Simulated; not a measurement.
# BaS: candidate structures, part 3 of 3

Aim: relax 2 candidate structures of BaS by the same steps and rank them by energy.

DFT PBE, scalar-relativistic, plane waves, PAW. The steps go on from the part before.

### 8 Relaxing cell and atoms (candidate B)

input.yaml

```yaml
crystal:
  lattice:
    - [2.2965101131, 1.325890732, 3.8068233421]
    - [-2.2965101131, 1.325890732, 3.8068233421]
    - [0.0, -2.6517814641, 3.8068233421]
  atoms:
    - { symbol: Ba, position: [0.0, 0.0, 0.0] }
    - { symbol: S, position: [0.5, 0.5, 0.5] }
basis:
  ecutwfc: 420
kpoints:
  mp_grid: { grid: [6, 6, 6] }
hamiltonian:
  xc: pbe
scf:
  occupations: { method: gaussian, width: 0.02 }
output:
  forces: true
  stress: true
  eigenvalues: true
relax:
  adjacent_minimum: "off"
  f_tol: 0.01
  max_steps: 80
  cell: { stress_tol: 0.05 }
```

Command:

```bash
> dft run input.yaml --threads 1 --pin off --max-ram 2560MiB --backend cpu --events-out ev --progress --plain --runs-dir out
```

Output:

```text
Warning: RAYON_NUM_THREADS=1 ignored (pool sized by the plan → 1); use --threads N
Engine: dft, aarch64-unknown-linux-gnu
Pseudopotentials: kind: paw
Pseudopotential: Ba, paw, valence charge 10, recommended cutoff 420 eV (normal), Ba.paw
Pseudopotential: S, paw, valence charge 6, recommended cutoff 420 eV (normal), S.paw
Functional definition: PBE
  parameter kappa = 0.804
  parameter beta = 0.06672455060314922
  exchange = pbe_x(kappa = kappa, mu = beta*pi^2/3)
  correlation = pbe_c(beta = beta)
Crystal: 2 atoms, lattice volume = 69.549 Å³
Basis set: ecut = 420 eV, 1375 PW (Γ), exchange–correlation on 64×64×64 points (8 copies of the dense FFT grid, shifted against one another)
Bands: 12, of which v1, the nominal top of the filled ones, is band 8 counted from 1 (7 counted from 0)
Symmetry: 12 space group operations
Space group: R-3m (ITA 166), of the structure as read, at distance tolerance 4.1e-5 Å
k-points: 32 of 216
Non-local potential: Ba, projectors of the file, l = 0: 3, l = 1: 2, l = 2: 2, l = 3: 2
Non-local potential: S, projectors of the file, l = 0: 2, l = 1: 2, l = 2: 2
PAW form: soft (Blöchl's): semilocal exchange-correlation on the pseudo side does not see the compensation charge
PAW one-centre angular grid: Ba, 194 points (default); XC on 64 Gauss nodes
PAW one-centre angular grid: S, 110 points (default); XC on 64 Gauss nodes
Initial density: superposition of atomic densities (neutral atoms: chi_scale 0, normalization atom), corrected by the library's trained network
Initial wavefunctions: pseudopotential atomic-orbital guess
Functional: x = pbe(κ = 0.804, μ = 0.2195149727645171), c = pbe(β = 0.06672455060314922)
SCF iter   1: F=—  HF=-6855.845190 eV  |F-HF|=—  |Δ(HF+E_count)|=         —  Δρ=5.89e-4  dr2=5.66e-4  ethr=1.77e-3  ⟨swp⟩=9.8  Hψ=3300  notcnv=0
preconditioner: auto → none  [insulator: Δε(μ)=2.251 eV  Ē_g=11.809 eV  σ=0.020 eV  W_gap=1.00  n_scr=14 (ndim 8)  ℏωp=16.7 eV  f_vac=0.000  D(μ)=0.00/eV (n_scr^D=0)  ε∞_Penn≈3.0]
SCF iter   2: F=—  HF=-6855.845025 eV  |F-HF|=—  |Δ(HF+E_count)|=   1.65e-4  Δρ=1.86e-4  dr2=2.18e-5  ethr=3.54e-6  ⟨swp⟩=2.2  Hψ=970  notcnv=0
SCF iter   3: F=—  HF=-6855.845025 eV  |F-HF|=—  |Δ(HF+E_count)|=   1.83e-7  Δρ=8.50e-5  dr2=3.32e-6  ethr=1.36e-7  ⟨swp⟩=2.3  Hψ=530  notcnv=0
SCF iter   4: F=—  HF=-6855.845030 eV  |F-HF|=—  |Δ(HF+E_count)|=   4.99e-6  Δρ=2.89e-5  dr2=1.28e-6  ethr=2.07e-8  ⟨swp⟩=2.7  Hψ=594  notcnv=0
iter 5 did not close the SCF: its close was put off for the readings that it lacked (scf_convergence_deferred on its scf_iter line)
SCF iter   5: F=-6855.845030 eV  HF=-6855.845030 eV  |F-HF|=6.60e-9  |Δ(HF+E_count)|=   1.09e-7  Δρ=3.45e-6  dr2=7.28e-9  ethr=7.99e-9  ⟨swp⟩=2.0  Hψ=482  notcnv=0
SCF iter   6: F=-6855.845030 eV  HF=-6855.845030 eV  |F-HF|=1.84e-9  |Δ(HF+E_count)|=   1.12e-8  Δρ=1.42e-6  dr2=3.20e-9  ethr=4.55e-11  ⟨swp⟩=2.6  Hψ=1350  notcnv=0
SCF 1 converged in 6 iterations: F = -6855.845030 eV  dr2 = 3.20e-9
relax step   1: F+E_penalty+E_count = -6855.84502987 eV  Δ(F+E_penalty+E_count) = +0.000e0 eV  max|allowed force component| = 5.785e-30 eV/Å  Δτ_max = 0.0000 Å  P = -1.741 GPa  Ω = 69.549 Å³  (6 SCF iters, dr2 threshold 1.00e-7 eV, accepted)
Crystal: 2 atoms, lattice volume = 65.963 Å³
Basis set: ecut = 420 eV, 1255 PW (Γ), exchange–correlation on 64×64×64 points (8 copies of the dense FFT grid, shifted against one another)
Initial density: handed on by an earlier stage of this run
Initial wavefunctions: those handed on with the density
iter 1 solved again at ethr=7.83e-6 eV; its pass at ethr=3.10e-3 eV (dr2=1.25e-3 eV) is discarded
SCF iter   1: F=—  HF=-6855.863216 eV  |F-HF|=—  |Δ(HF+E_count)|=         —  Δρ=1.03e-3  dr2=1.30e-3  ethr=7.83e-6  ⟨swp⟩=2.2  Hψ=3875  notcnv=0
preconditioner: auto → none  [insulator: Δε(μ)=2.188 eV  Ē_g=11.915 eV  σ=0.020 eV  W_gap=1.00  n_scr=14 (ndim 8)  ℏωp=17.1 eV  f_vac=0.000  D(μ)=0.00/eV (n_scr^D=0)  ε∞_Penn≈3.1]
SCF iter   2: F=—  HF=-6855.863414 eV  |F-HF|=—  |Δ(HF+E_count)|=   1.98e-4  Δρ=6.27e-4  dr2=3.51e-4  ethr=7.83e-6  ⟨swp⟩=3.2  Hψ=750  notcnv=0
SCF iter   3: F=—  HF=-6855.863563 eV  |F-HF|=—  |Δ(HF+E_count)|=   1.49e-4  Δρ=2.82e-4  dr2=6.35e-5  ethr=2.19e-6  ⟨swp⟩=2.0  Hψ=485  notcnv=0
SCF iter   4: F=—  HF=-6855.863621 eV  |F-HF|=—  |Δ(HF+E_count)|=   5.84e-5  Δρ=4.25e-5  dr2=1.51e-6  ethr=3.97e-7  ⟨swp⟩=2.6  Hψ=605  notcnv=0
SCF iter   5: F=-6855.863624 eV  HF=-6855.863624 eV  |F-HF|=5.07e-8  |Δ(HF+E_count)|=   2.40e-6  Δρ=7.84e-6  dr2=3.78e-8  ethr=1.25e-9  ⟨swp⟩=7.4  Hψ=2456  notcnv=0
SCF 2 converged in 5 iterations: F = -6855.863624 eV  dr2 = 3.78e-8
relax step   2: F+E_penalty+E_count = -6855.86362383 eV  Δ(F+E_penalty+E_count) = -1.859e-2 eV  max|allowed force component| = 4.174e-30 eV/Å  Δτ_max = 0.0000 Å  P = +0.289 GPa  Ω = 65.963 Å³  energy of the carried Pulay correction = +3.034e-5 eV  (5 SCF iters, dr2 threshold 2.00e-7 eV, accepted)
Crystal: 2 atoms, lattice volume = 66.446 Å³
Basis set: ecut = 420 eV, 1291 PW (Γ), exchange–correlation on 64×64×64 points (8 copies of the dense FFT grid, shifted against one another)
iter 1 solved again at ethr=1.92e-7 eV; its pass at ethr=3.10e-3 eV (dr2=3.08e-5 eV) is discarded
SCF iter   1: F=—  HF=-6855.864046 eV  |F-HF|=—  |Δ(HF+E_count)|=         —  Δρ=1.39e-4  dr2=2.35e-5  ethr=1.92e-7  ⟨swp⟩=2.3  Hψ=3514  notcnv=0
preconditioner: auto → none  [insulator: Δε(μ)=2.238 eV  Ē_g=11.911 eV  σ=0.020 eV  W_gap=1.00  n_scr=14 (ndim 8)  ℏωp=17.0 eV  f_vac=0.000  D(μ)=0.00/eV (n_scr^D=0)  ε∞_Penn≈3.0]
SCF iter   2: F=—  HF=-6855.864042 eV  |F-HF|=—  |Δ(HF+E_count)|=   4.21e-6  Δρ=8.63e-5  dr2=6.54e-6  ethr=1.47e-7  ⟨swp⟩=3.0  Hψ=627  notcnv=0
SCF iter   3: F=—  HF=-6855.864045 eV  |F-HF|=—  |Δ(HF+E_count)|=   2.78e-6  Δρ=3.80e-5  dr2=1.15e-6  ethr=4.09e-8  ⟨swp⟩=2.0  Hψ=482  notcnv=0
SCF iter   4: F=-6855.864046 eV  HF=-6855.864046 eV  |F-HF|=3.35e-8  |Δ(HF+E_count)|=   1.26e-6  Δρ=5.45e-6  dr2=2.56e-8  ethr=1.25e-9  ⟨swp⟩=4.7  Hψ=2143  notcnv=0
SCF 3 converged in 4 iterations: F = -6855.864046 eV  dr2 = 2.56e-8
relax step   3: F+E_penalty+E_count = -6855.86404585 eV  Δ(F+E_penalty+E_count) = -4.220e-4 eV  max|allowed force component| = 1.058e-29 eV/Å  Δτ_max = 0.0000 Å  P = -0.020 GPa  Ω = 66.446 Å³  energy of the carried Pulay correction = +2.613e-5 eV  (4 SCF iters, dr2 threshold 2.00e-7 eV, accepted)
Initial wavefunctions: pseudopotential atomic-orbital guess (no wavefunctions were taken with the density)
iter 1 solved again at ethr=1.29e-6 eV; its pass at ethr=3.10e-3 eV (dr2=2.07e-4 eV) is discarded
SCF iter   1: F=—  HF=-6855.864026 eV  |F-HF|=—  |Δ(HF+E_count)|=         —  Δρ=1.03e-5  dr2=2.59e-8  ethr=1.29e-6  ⟨swp⟩=2.1  Hψ=4124  notcnv=0
eigensolver tolerance schedule: the retry pair's looser diagonalisation over-reported the residual by 7982.80 of it (diagonalisation noise at an unbounded share of the residual, at the tolerance the schedule requests for it); recorded, not acted on — ethr = c·dr2/N_el stays at c = 1.0e-1
preconditioner: auto → none  [insulator: Δε(μ)=2.233 eV  Ē_g=11.910 eV  σ=0.020 eV  W_gap=1.00  n_scr=14 (ndim 8)  ℏωp=17.0 eV  f_vac=0.000  D(μ)=0.00/eV (n_scr^D=0)  ε∞_Penn≈3.0]
SCF iter   2: F=—  HF=-6855.864018 eV  |F-HF|=—  |Δ(HF+E_count)|=   7.27e-6  Δρ=5.62e-6  dr2=9.97e-9  ethr=1.62e-10  ⟨swp⟩=3.1  Hψ=849  notcnv=0
SCF iter   3: F=—  HF=-6855.864018 eV  |F-HF|=—  |Δ(HF+E_count)|=   2.64e-8  Δρ=2.64e-6  dr2=1.00e-8  ethr=6.23e-11  ⟨swp⟩=2.0  Hψ=640  notcnv=0
SCF iter   4: F=—  HF=-6855.864018 eV  |F-HF|=—  |Δ(HF+E_count)|=   3.31e-9  Δρ=7.17e-7  dr2=5.76e-10  ethr=6.23e-11  ⟨swp⟩=2.2  Hψ=495  notcnv=0
SCF iter   5: F=—  HF=-6855.864018 eV  |F-HF|=—  |Δ(HF+E_count)|=  1.29e-10  Δρ=2.81e-7  dr2=6.49e-11  ethr=3.60e-12  ⟨swp⟩=2.7  Hψ=652  notcnv=0
SCF iter   6: F=-6855.864018 eV  HF=-6855.864018 eV  |F-HF|=9.09e-13  |Δ(HF+E_count)|=  1.82e-12  Δρ=3.80e-8  dr2=1.41e-12  ethr=1.00e-12  ⟨swp⟩=6.0  Hψ=1650  notcnv=0
SCF 4 converged in 6 iterations: F = -6855.864018 eV  dr2 = 1.41e-12
relax step   4: F+E_penalty+E_count = -6855.86401835 eV  Δ(F+E_penalty+E_count) = +2.750e-5 eV  max|allowed force component| = 1.072e-29 eV/Å  Δτ_max = 0.0000 Å  P = -0.019 GPa  Ω = 66.446 Å³  stress off target by 3.59e-2 GPa  SCF on the basis re-selected at this cell (its energy is not comparable with the rows above)  (6 SCF iters)
basis re-selected at this cell: Δ(F+E_penalty+E_count) = +2.750e-5 eV, ΔP = +0.000 GPa vs the last step (what re-selecting the basis moved, of the pressure what is left beyond the Pulay correction that the steps carried, after the strain that the cell walked since its last selection, with what the two solves' SCF thresholds leave and, on support functions, any second-order correction that the steps lacked; it is no measure of the basis error at this ecutwfc). This SCF's stress stands 3.59e-2 GPa from its target on what of the cell is left free (relax.cell.stress_tol is 5.00e-2 GPa) and its largest allowed force component is 1.07e-29 eV/Å (relax.f_tol is 1.00e-2 eV/Å): within both
SCF converged after 6 iterations
Free energy (F): -6855.864018 eV
Harris-Foulkes:  -6855.864018 eV  (|F-HF|=9.09e-13)
Internal energy: -6855.864018 eV  (E = F + TS)
E sigma→0 (E₀):  -6855.864018 eV
Fermi energy:    6.724864 eV
--- Per-component energies (eV) ---
  E_band       = -54.222522
  E_kinetic    = 275.969711
  E_local      = -409.465784  (includes V_loc(G=0)·N_el)
  E_nonlocal   = 85.118475
  E_hartree    = 129.758544
  E_xc         = -266.477825
  E_vxc        = -224.680495  (∫ρ·V_xc dr)
  E_paw        = -5826.080188  (= ΣΔE_a)
  E_vpaw       = -40.681518  (= ΣTr[D̂ρ^β])
  E_aug_tail   = -0.000000  (compensation charges beyond the density's cutoff)
  E_ewald      = -844.686951
  E_smearing   = -0.000000  (= −TS)
  E_closure    = 0.000000  (closes the sum)
  Σ components = -6855.864018   (vs F -6855.864018, Δ=0.00e0)
--- Forces (eV/Å), atoms counted from 1 ---
  atom   1  Ba    -0.00000000     0.00000000    -0.00000000
  atom   2  S      0.00000000    -0.00000000     0.00000000
  max |Σ_I F_I| component: 2.06e-29 eV/Å
--- Stress (GPa, compression-positive) ---
       -0.011191      -0.000000      -0.000000
       -0.000000      -0.011191       0.000000
       -0.000000       0.000000      -0.035871
  P = ⅓ Tr σ = -0.0194 GPa (-0.194 kbar)
--- Band table (eV; the first three rows and the last of 32) ---
  k-point 0: bands = ["-20.3992", "-5.4618", "-5.4616", "-5.4616", "-4.6554", "5.6067", "5.6082", "5.6082", "9.1977", "9.5630", "9.5682", "9.5682"]
  k-point 1: bands = ["-20.3891", "-5.8799", "-5.4709", "-5.4709", "-4.2160", "5.0002", "5.3033", "5.3050", "9.5579", "9.9414", "9.9461", "10.1514"]
  k-point 2: bands = ["-20.3687", "-6.3546", "-5.4891", "-5.4889", "-3.6956", "4.1400", "4.8257", "4.8280", "10.0450", "10.9609", "10.9660", "11.5987"]
  k-point 31: bands = ["-20.3586", "-6.5341", "-5.4976", "-5.4976", "-3.4904", "3.7911", "4.6305", "4.6305", "11.1082", "11.1713", "11.9377", "11.9377"]
--- Relaxed structure (3 steps of the walk, 3 accepted, 1 SCFs on fresh bases) ---
  F+E_penalty+E_count = -6855.86401835 eV   max|allowed force component| = 1.072e-29 eV/Å   (the final SCF, on the basis selected at the relaxed cell)
  cell:  # Å, volume = 66.4456 Å³
    - [2.272663438832649, 1.312122848171192, 3.71368802326144]
    - [-2.272663438832649, 1.312122848171192, 3.71368802326144]
    - [-3.7610797964520896e-33, -2.6242456963911605, 3.7136880232442064]
  atoms:
    - { symbol: Ba, position: [-3.7566159316430126e-36, 3.6687834247148385e-36, -4.391625346325858e-38] }
    - { symbol: S, position: [0.49999999999999994, 0.49999999999999994, 0.5] }
```

Wall time 7.3 s (1 thread of Arm Neoverse V2, shared host); peak memory 0.34 GiB.

Step by step:

| step | E - E(step 1) (eV/cell) | largest force component (eV/Å) | pressure (GPa) | volume (Å³) |
| --- | --- | --- | --- | --- |
| 1 | 0.0000 | 0.0000 | -1.74 | 69.55 |
| 2 | -0.0186 | 0.0000 | 0.29 | 65.96 |
| 3 | -0.0190 | 0.0000 | -0.02 | 66.45 |
| 4 | -0.0190 | 0.0000 | -0.02 | 66.45 |

Step 1 is the start. Step 4 repeats the geometry before it on a plane-wave basis chosen anew for that cell, so its energy need not be comparable with the rows above.

Lengths and angles in the start's conventional setting:

|  | before | after | change |
| --- | --- | --- | --- |
| a (Å) | 4.593 | 4.545 | -1.0 % |
| b (Å) | 4.593 | 4.545 | -1.0 % |
| c (Å) | 11.420 | 11.141 | -2.4 % |
| volume (Å³/atom) | 34.77 | 33.22 | -4.5 % |
| shortest distance (Å) | 3.264 | 3.215 | -1.5 % |
| space group (0.01 Å) | R-3m | Fm-3m | changed |

Forces and stress were held to the start's 12 operations: a distortion of lower symmetry was not tested.

### 9 Changing settings: scf.algorithm direct_min

input.yaml

```yaml
crystal:
  lattice:
    - [2.2726634388, 1.3121228482, 3.7136880233]
    - [-2.2726634388, 1.3121228482, 3.7136880233]
    - [0.0, -2.6242456964, 3.7136880232]
  atoms:
    - { symbol: Ba, position: [0.0, 0.0, 0.0] }
    - { symbol: S, position: [0.5, 0.5, 0.5] }
basis:
  ecutwfc: 420
kpoints:
  mp_grid: { grid: [6, 6, 6] }
hamiltonian:
  xc: pbe
scf:
  occupations: { method: gaussian, width: 0.02 }
  algorithm: direct_min
output:
  forces: true
  eigenvalues: true
  stress: true
```

Command:

```bash
> dft run input.yaml --threads 1 --pin off --max-ram 2560MiB --backend cpu --events-out ev --progress --plain --runs-dir out
```

Output, cut to the lines that bear on the results:

```text
Warning: RAYON_NUM_THREADS=1 ignored (pool sized by the plan → 1); use --threads N
[...]
Pseudopotentials: kind: paw
Pseudopotential: Ba, paw, valence charge 10, recommended cutoff 420 eV (normal), Ba.paw
Pseudopotential: S, paw, valence charge 6, recommended cutoff 420 eV (normal), S.paw
Functional definition: PBE
[...]
Crystal: 2 atoms, lattice volume = 66.446 Å³
[...]
  atom   1  Ba    -0.00000000     0.00000000     0.00000000
  atom   2  S     -0.00000000    -0.00000000     0.00000000
[...]
--- Stress (GPa, compression-positive) ---
       -0.011210      -0.000000      -0.000000
       -0.000000      -0.011210       0.000000
       -0.000000       0.000000      -0.035904
  P = ⅓ Tr σ = -0.0194 GPa (-0.194 kbar)
--- Band table (eV; the first three rows and the last of 32) ---
  k-point 0: bands = ["-20.3991", "-5.4617", "-5.4616", "-5.4616", "-4.6554", "5.6067", "5.6082", "5.6082", "9.1977", "9.5630", "9.5682", "9.5682"]
[...]
```

It took 3.5 s on 1 thread of Arm Neoverse V2, shared host; peak memory 0.34 GiB.

| run | ending | energy change | pressure (GPa) | gap (eV) | force (eV/Å) | cycles | time |
| --- | --- | --- | --- | --- | --- | --- | --- |
| step 8 | converged | 0 | 0.0 | 2.23 | 0.00 | - | 7.3 s |
| variant | converged | 0.0 meV/atom | 0.0 | 2.23 | 0.00 | 5 | 3.5 s |

Same state: the changed solver leaves the energy within 0.5 meV/atom.

### 10 Results

The summary covers parts 1 to 3. Changes of volume or cell count from the first structure of part 1.

Formation energies count from the elements, computed with the same settings in runs not shown here.

Rows marked E are candidates relaxed earlier by the same steps.

| candidate | start | space group at the end | atoms | volume (Å³/atom) | energy above the lowest (meV/atom) | gap on the mesh (eV) | formation energy (eV/atom) |
| --- | --- | --- | --- | --- | --- | --- | --- |
| E1 | structure listed in a database for this formula (Fm-3m, No. 225) | Fm-3m | 2 | 33.21 | 0.0 | 2.23 | -2.133 |
| B | FeO type (R-3m, No. 166) | Fm-3m | 2 | 33.22 | 0.1 | 2.23 | -2.133 |
| E2 | CuAu (L1_0) type (P4/mmm, No. 123) | Pm-3m | 2 | 28.33 | 210.1 | 1.57 | -1.923 |
| A | zinc blende type (F-43m, No. 216) | F-43m | 2 | 43.52 | 229.0 | 2.75 | -1.904 |

**Reading.** E1 and B end within 0.1 meV/atom of each other in the same space group, most likely the same structure. The ranking holds among these candidates alone. Candidate B ended in another space group than at the start: R-3m to Fm-3m. With -2.13 eV/atom the lowest lies under the elements, which doesn't yet make it stable against other compounds of them.

These are semilocal Kohn-Sham gaps, which aren't the measured quantity. Such gaps usually fall short of the measured ones.
